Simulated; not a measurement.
# LuTe: response to strain

Aim: deform LuTe (equal xx and yy strain of +2 %) and compute stress, forces and field gradients with LAPW, PAW and all-electron datasets made for the crystal.

Computed with an electronic-structure code (DFT PBEsol, scalar-relativistic, unless a step's input says otherwise).

## (1) The system as given

Symmetry: Fm-3m, No. 225, cubic system. The conventional cell has a = 5.961 Å, b = 5.961 Å, c = 5.961 Å, α = 90.00°, β = 90.00°, γ = 90.00°. Around Lu (site symmetry m-3m) lie 6 Te at 2.98 Å. Around Te (site symmetry m-3m) lie 6 Lu at 2.98 Å.

Structure file:

```cif
data_structure
_symmetry_space_group_name_H-M 'P 1'
_symmetry_Int_Tables_number 1
_cell_length_a 4.2151
_cell_length_b 4.2151
_cell_length_c 4.2151
_cell_angle_alpha 60.000
_cell_angle_beta 60.000
_cell_angle_gamma 60.000
_cell_volume 52.95
loop_
_atom_site_label
_atom_site_type_symbol
_atom_site_fract_x
_atom_site_fract_y
_atom_site_fract_z
_atom_site_occupancy
Lu1 Lu 0.00000 0.00000 0.00000 1
Te1 Te 0.50000 0.50000 0.50000 1
```

Atoms are numbered in the order of the input: Lu1, Te2.

## (2) After the deformation

Space group Fm-3m before, I4/mmm after.

## (3) LAPW, all electrons

Contents of input.yaml:

```yaml
crystal:
  lattice:
    - [0.0, 3.04011, 2.9805]
    - [3.04011, 0.0, 2.9805]
    - [3.04011, 3.04011, 0.0]
  atoms:
    - { symbol: Lu, position: [0.0, 0.0, 0.0] }
    - { symbol: Te, position: [0.5, 0.5, 0.5] }
kpoints:
  mp_grid: { grid: [12, 12, 12] }
  band_path:
    path:
      - [0.0, 0.0, 0.0]
      - [0.0, 0.5, 0.5]
      - [0.25, 0.75, 0.5]
      - [0.0, 0.5, 0.0]
      - [0.0, 0.0, 0.0]
      - [0.5, 0.5, 0.0]
      - [0.38005, 0.61995, 0.0]
      - [-0.38005, 0.38005, 0.0]
      - [0.0, 0.0, 0.0]
    npoints: 5
scf:
  occupations: { method: fermi_dirac, width: 0.03 }
hamiltonian:
  xc: pbesol
  pseudopotentials: { kind: all_electron, lapw: { basis_error: 0.001 } }
output:
  forces: true
  stress: true
  eigenvalues: true
```

Started as:

```
dft run input.yaml --threads 1 --pin off --max-ram 3072MiB --backend cpu --events-out ev --progress --plain --runs-dir out
```

Output, cut to the lines that bear on the results:

```text
LAPW: plane waves up to 7.765 Å⁻¹, error target 1.0e-3 eV per atom; small_component_spin mean_spin; Te in spheres of 1.443 Å, 24 of its electrons in bands, Dirac shells []; Lu in spheres of 1.538 Å, 35 of its electrons in bands, Dirac shells []
[...]
Pseudopotentials: kind: all_electron
Pseudopotential: Lu, LAPW, valence charge 35, Koelling and Harmon's equation, gaussian nucleus
Pseudopotential: Te, LAPW, valence charge 24, Koelling and Harmon's equation, gaussian nucleus
Functional definition: PBEsol
[...]
Crystal: 2 atoms, lattice volume = 55.093 Å³
Basis set: ecut = 229.70406707023466 eV, 427 PW (Γ), exchange–correlation at level 2
Bands: 36, of which v1, the nominal top of the filled ones, is band 30 counted from 1 (29 counted from 0)
Symmetry: 16 space group operations
Space group: I4/mmm (ITA 139), of the structure as read, at distance tolerance 3.8e-5 Å
k-points: 163 of 1728
[...]
SCF iter   1: F=—  HF=-580930.355249 eV  |F-HF|=—  |Δ(HF+E_count)|=         —  Δρ=1.36e-2  dr2=2.09e-1  ethr=3.54e-4  ⟨swp⟩=2.9  Hψ=37212  notcnv=0
[...]
the basis was enlarged: its passes take 102.0 KiB over the memory plan, 1 of 1 planned eigensolver slots
[...]
SCF iter  10: F=-580930.274992 eV  HF=-580930.274992 eV  |F-HF|=6.29e-9  |Δ(HF+E_count)|=   1.83e-8  Δρ=5.32e-6  dr2=2.29e-8  ethr=8.13e-10  ⟨swp⟩=2.0  Hψ=17572  notcnv=0
[...]
NSCF: frozen V_eff on 41 k-points
SCF converged after 10 iterations
Free energy (F): -580930.274992 eV
[...]
E sigma→0 (E₀):  -580930.273898 eV
Entropy (-TS):   -0.002189 eV (-1.094 meV/atom)
Fermi energy:    16.217401 eV
[...]
--- Forces (eV/Å), atoms counted from 1 ---
  atom   1  Lu     0.00000000     0.00000000     0.00000000
  atom   2  Te     0.00000000     0.00000000     0.00000000
[...]
--- Stress (GPa, compression-positive) ---
       -3.918848       0.000000       0.000000
        0.000000      -3.918848      -0.000000
        0.000000      -0.000000      -0.815765
  P = ⅓ Tr σ = -2.8845 GPa (-28.845 kbar)
--- Band table (eV; the first three rows and the last of 163) ---
[...]
```

Run time: 72 s. Hardware: 1 thread of Arm Neoverse V2, shared host; peak memory 0.76 GiB.

Result: pressure -2.88 GPa; no gap.

## (4) Frozen-core PAW

Contents of input.yaml:

```yaml
crystal:
  lattice:
    - [0.0, 3.04011, 2.9805]
    - [3.04011, 0.0, 2.9805]
    - [3.04011, 3.04011, 0.0]
  atoms:
    - { symbol: Lu, position: [0.0, 0.0, 0.0] }
    - { symbol: Te, position: [0.5, 0.5, 0.5] }
kpoints:
  mp_grid: { grid: [12, 12, 12] }
scf:
  occupations: { method: fermi_dirac, width: 0.03 }
hamiltonian:
  xc: pbesol
  pseudopotentials: { kind: paw }
output:
  forces: true
  stress: true
  eigenvalues: true
  efg: { contact_densities: true }
```

Started as:

```
dft run input.yaml --threads 1 --pin off --max-ram 3072MiB --backend cpu --events-out ev --progress --plain --runs-dir out
```

Output, cut to the lines that bear on the results:

```text
Te, Lu: output.efg is read without spin–orbit coupling, which moves field gradients at and beside such atoms by some per cent and up to a factor of two; PAW files take it under magnetization.noncollinear and magnetization.spin_orbit
[...]
Pseudopotentials: kind: paw
Pseudopotential: Lu, paw, valence charge 25, recommended cutoff 420 eV (normal)
Pseudopotential: Te, paw, valence charge 16, recommended cutoff 420 eV (normal)
[... 1 set-up line as earlier in the session ...]
[...]
Crystal: 2 atoms, lattice volume = 55.093 Å³
Basis set: ecut = 420 eV, 1065 PW (Γ), exchange–correlation on 60×60×60 points (8 copies of the dense FFT grid, shifted against one another)
Bands: 25, of which v1, the nominal top of the filled ones, is band 21 counted from 1 (20 counted from 0)
[... 2 set-up lines as earlier in the session ...]
[...]
Free energy (F): -21515.187488 eV
[...]
E sigma→0 (E₀):  -21515.186394 eV
Entropy (-TS):   -0.002188 eV (-1.094 meV/atom)
Fermi energy:    14.304205 eV
[...]
--- Forces (eV/Å), atoms counted from 1 ---
  atom   1  Lu    -0.00000000    -0.00000000     0.00000000
  atom   2  Te     0.00000000     0.00000000     0.00000000
[...]
--- Stress (GPa, compression-positive) ---
       -3.935742       0.000000       0.000000
        0.000000      -3.935742       0.000000
        0.000000      -0.000000      -0.834213
  P = ⅓ Tr σ = -2.9019 GPa (-29.019 kbar)
--- PAW observables at the nuclei: V_zz in 10²¹ V/m², potentials from the cell's mean, atoms counted from 1 ---
  atom   1  Lu V_zz =    -3.639269   η = 0.0000   by run symmetry: allowed
            electrostatic potential = -13869.016691 V   contact ρ = 6955975.442216 e/Å³
  atom   2  Te V_zz =    -2.611648   η = 0.0000   by run symmetry: allowed
            electrostatic potential = -8651.745135 V   contact ρ = 1466616.733319 e/Å³
--- Band table (eV; the first three rows and the last of 163) ---
[... band rows left out ...]
[...]
```

It took 16 s on 1 thread of Arm Neoverse V2, shared host; peak memory 0.52 GiB.

This run gives: pressure -2.90 GPa; no gap; Vzz Lu1 -3.64 (η = 0.00), Te2 -2.61 (η = 0.00) (10²¹ V/m²).

## (5) Datasets made for this crystal

input.yaml: that of step 4 with these lines changed.

```diff
@@ -14,3 +14,3 @@
   xc: pbesol
-  pseudopotentials: { kind: paw }
+  pseudopotentials: { kind: all_electron, datasets: crystal }
 output:
```

Started as:

```
dft run input.yaml --threads 1 --pin off --max-ram 3072MiB --backend cpu --events-out ev --progress --plain --runs-dir out
```

Output, cut to the lines that bear on the results:

```text
[...]
band count auto-derived: 22 (N_el = 31.0; filled up to band 16; 20 by the electrons, moments and atoms)
Te, Lu: output.efg is read without spin–orbit coupling, which moves field gradients at and beside such atoms by some per cent and up to a factor of two; PAW files take it under magnetization.noncollinear and magnetization.spin_orbit
[...]
[... 1 set-up line as earlier in the session ...]
Pseudopotential: Lu, paw, valence charge 25, recommended cutoff 340 eV (normal), Koelling and Harmon's equation, gaussian nucleus
Pseudopotential: Te, paw, valence charge 16, recommended cutoff 340 eV (normal), Koelling and Harmon's equation, gaussian nucleus
[... 1 set-up line as earlier in the session ...]
[...]
Crystal: 2 atoms, lattice volume = 55.093 Å³
Basis set: ecut = 340 eV, 781 PW (Γ), exchange–correlation on 54×54×54 points (8 copies of the dense FFT grid, shifted against one another)
[...]
--- Stress (GPa, compression-positive) ---
       -3.920928       0.000000       0.000000
        0.000000      -3.920928      -0.000000
        0.000000       0.000000      -0.818597
  P = ⅓ Tr σ = -2.8868 GPa (-28.868 kbar)
  It holds what live shells' own plane waves past their cutoff add
--- PAW observables at the nuclei: V_zz in 10²¹ V/m², potentials from the cell's mean, atoms counted from 1 ---
  atom   1  Lu V_zz =    -3.901820   η = 0.0000   by run symmetry: allowed
            electrostatic potential = -13866.344222 V   contact ρ = 6952854.807785 e/Å³
  atom   2  Te V_zz =    -2.609932   η = 0.0000   by run symmetry: allowed
            electrostatic potential = -8649.754735 V   contact ρ = 1466442.568205 e/Å³
--- Band table (eV; the first three rows and the last of 163) ---
  k-point 0: bands = ["-41.3765", "-12.0566", "-12.0566", "-12.0540", "2.4786", "9.7829", "9.7829", "9.7830", "9.8441", "9.8618", "9.8618", "9.8631", "13.9689", "13.9689", "13.9888", "15.9278", "15.9278", "16.0859", "16.6064", "16.6175"]
[...]
```

It took 57 s on 1 thread of Arm Neoverse V2, shared host; peak memory 1.5 GiB.

Read from it: pressure -2.89 GPa; no gap; Vzz Lu1 -3.90 (η = 0.00), Te2 -2.61 (η = 0.00) (10²¹ V/m²).

## (6) Stress and forces compared

Stress (GPa, compression positive):

| method | xx | yy | zz | yz | xz | xy |
| --- | --- | --- | --- | --- | --- | --- |
| LAPW | -3.92 | -3.92 | -0.82 | 0.00 | 0.00 | 0.00 |
| PAW | -3.94 | -3.94 | -0.83 | 0.00 | 0.00 | 0.00 |
| crystal datasets | -3.92 | -3.92 | -0.82 | 0.00 | 0.00 | 0.00 |

| method | pressure (GPa) | Vzz Lu1 (10²¹ V/m²) | Vzz Te2 (10²¹ V/m²) | SCF cycles, all passes |
| --- | --- | --- | --- | --- |
| LAPW | -2.88 | – | – | 10 |
| PAW | -2.90 | -3.64 | -2.61 | 8 |
| crystal datasets | -2.89 | -3.90 | -2.61 | 9 |

## (7) Outcome

| quantity | value |
| --- | --- |
| pressure | LAPW -2.88, PAW -2.90, crystal datasets -2.89 GPa |
| largest shear or deviatoric stress (LAPW) | 2.07 GPa |

**Reading.** The largest part of the stress beyond the pressure is 2.07 GPa in size, in the zz component; the atoms are carried along and not relaxed. No run of the undeformed cell stands beside it, so the pressure holds what the given cell had before the change. PAW: stress within 0.02 GPa of LAPW. Crystal datasets: stress within 0.01 GPa of LAPW. Spin-orbit coupling is left out, though the cell holds Lu; in elements this heavy it can shift bands and gaps by tenths of an eV.
